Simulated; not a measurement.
# Mn2Ge (F-43m): convergence test of the plane-wave cutoff in Python

Wanted for Mn2Ge (F-43m): a convergence test of the plane-wave cutoff.

All numbers are computed with the Python package of the program. Level of theory: DFT PBEsol, plane waves, PAW.

## Step 1: The structure

The structure is cubic, space group F-43m (No. 216). The conventional cell has a = 5.462 Å, b = 5.462 Å, c = 5.462 Å, α = 90.00°, β = 90.00°, γ = 90.00°. Around Mn (site symmetry -43m) lie 4 Mn at 2.37 Å and 4 Ge at 2.37 Å. Around Mn (site symmetry -43m) lie 4 Mn at 2.37 Å. Ge (site symmetry -43m) is surrounded by 4 Mn at 2.37 Å.

Input file mn2ge.cif:

```cif
data_Mn2Ge
_cell_length_a 3.862159
_cell_length_b 3.862159
_cell_length_c 3.862159
_cell_angle_alpha 60.00000
_cell_angle_beta 60.00000
_cell_angle_gamma 60.00000
_symmetry_space_group_name_H-M 'P 1'
_symmetry_Int_Tables_number 1
loop_
_symmetry_equiv_pos_as_xyz
'x, y, z'
loop_
_atom_site_label
_atom_site_type_symbol
_atom_site_fract_x
_atom_site_fract_y
_atom_site_fract_z
Mn1 Mn    0.000000    0.000000    0.000000
Mn2 Mn    0.750000    0.750000    0.750000
Ge3 Ge    0.250000    0.250000    0.250000
```

## Step 2: Script

run_ecut.py

```python
"""Convergence of Mn2Ge with the plane-wave cutoff."""

import warnings

import dft as az
from ase.io import read
import matplotlib.pyplot as plt

warnings.simplefilter("ignore", az.DeckWarning)

atoms = read("mn2ge.cif")
xtal = az.Crystal.from_ase(atoms).moments(Mn=4)

setup = (
    xtal.calculation()
    .functional("PBEsol")
    .kpoints(11, 11, 11)
    .occupations("fermi_dirac")
    .spin(az.SpinTreatment.COLLINEAR)
)

rows = []
for value in [250, 350, 450, 550]:
    summary = setup.basis(value).run(threads=1, backend="cpu").report
    rows.append((value, summary["free_energy_ev"] / len(summary["lattice"]["sites"]), summary["n_iterations"], summary["magnetization_mub"], summary["n_pw"]))

print(" cutoff (eV)   F/atom (eV)    iterations  moment (muB)   plane waves")
for row in rows:
    print(f"{str(row[0]):>12s}  {row[1]:12.5f}  {row[2]:12d}  {row[3]:12.3f}  {row[4]:12d}")

# differences from the last row
for row in rows[:-1]:
    shift = 1000 * (row[1] - rows[-1][1])
    print(f"{row[0]}: {shift:+.2f} meV/atom" + ("  (within 1 meV)" if abs(shift) < 1 else ""))
plt.figure(figsize=(4.5, 3))
plt.plot([str(row[0]) for row in rows], [1000 * (row[1] - rows[-1][1]) for row in rows], "o-")
plt.xlabel("cutoff (eV)")
plt.ylabel("F - F(last) (meV/atom)")
plt.tight_layout()
plt.savefig("ecut.png", dpi=100)
```

## Step 3: The input behind the calls

The engine receives this input (first run):

```yaml
crystal:
  lattice:
    - [3.862159, 0.0, 0.0]
    - [1.9310795000000005, 3.3447278074547038, 0.0]
    - [1.9310795000000005, 1.114909269151568, 3.1534396184992453]
  atoms:
    - { symbol: Mn, position: [0.0, 0.0, 0.0] }
    - { symbol: Mn, position: [0.75, 0.7500000000000001, 0.75] }
    - { symbol: Ge, position: [0.24999999999999992, 0.25000000000000006, 0.25] }
basis:
  ecutwfc: 250.0
kpoints:
  mp_grid:
    grid: [11, 11, 11]
hamiltonian:
  xc: pbesol
magnetization:
  spin_polarized: true
  per_species:
    Mn: 4.0
scf:
  occupations:
    method: fermi_dirac
```

## Step 4: The run

Run with:

```bash
$ python run_ecut.py
```

The program printed:

```text
RunWarning: the starting moments were not kept: 1 of 2 ended reversed and 1 kept their direction, counting a site from 0.1 μB. The largest reversed, site 1 (counted from 0, in the order of the report's site_moments_mub), started with +4.0 μB and closes at [...]
 cutoff (eV)   F/atom (eV)    iterations  moment (muB)   plane waves
         250   -3995.46559            16        -0.020           339
         350   -3996.94019            17        -0.011           609
         450   -3996.95204            17        -0.011           893
         550   -3996.95279            17        -0.011          1243
250: +1487.20 meV/atom
350: +12.60 meV/atom
450: +0.75 meV/atom  (within 1 meV)
```

(Warnings from the package without file and line, shortened, repeats left out.)

Wall time 95 s (1 thread of Arm Neoverse V2, shared host); peak memory 0.65 GiB.

## Step 5: Inputs of later runs

The engine's inputs for the other runs:

Run 2, against run 1:

```diff
@@ -11 +11 @@
-  ecutwfc: 250.0
+  ecutwfc: 350.0
```

Run 3, against run 1:

```diff
@@ -11 +11 @@
-  ecutwfc: 250.0
+  ecutwfc: 450.0
```

Run 4, against run 1:

```diff
@@ -11 +11 @@
-  ecutwfc: 250.0
+  ecutwfc: 550.0
```

## Step 6: The engine's runs

The 4 runs, in the order started:

| run | cutoff (eV) | energy from run 4 (meV/atom) | moment (μB/cell) | SCF cycles | CPU time (s) |
| --- | --- | --- | --- | --- | --- |
| 1 | 250 | 1487.20 | -0.02 | 16 | 14 |
| 2 | 350 | 12.60 | -0.01 | 17 | 18 |
| 3 | 450 | 0.75 | -0.01 | 17 | 26 |
| 4 | 550 | 0.00 | -0.01 | 17 | 36 |

Energies are free energies F = E - TS of the smeared occupations. 

## Step 7: Outcome

| quantity | value |
| --- | --- |
| runs compared | 4 |
| last run but one, from the last | +0.75 meV/atom |
| within 5 meV/atom of the last run from | 450 |

Runs 1, 2: each has a cutoff under the recommended one, so what rests on them isn't a property of the system. From 450 eV on it stays within 1 meV an atom of the value at 550 eV; the first row (250 eV) is off by 1487.2 meV and the last but one by 0.75 meV. The energy falls steadily, as expected when plane waves are added. The last run costs about 2.6 times the first. Caveats:
- The SCF didn't keep the moments it started from (some shrank, vanished or turned); what is printed is the state reached.
- The overall sign of a collinear moment is arbitrary, and semilocal functionals can give small moments to compounds that are paramagnetic.
- The structure comes from a database of computed cells and needn't be a stable or known phase.
- Shifts are counted from the last row, which is itself no proven limit. The starting moments were not kept in at least one run, so it stands on a weaker or other magnetic state than the one typed.
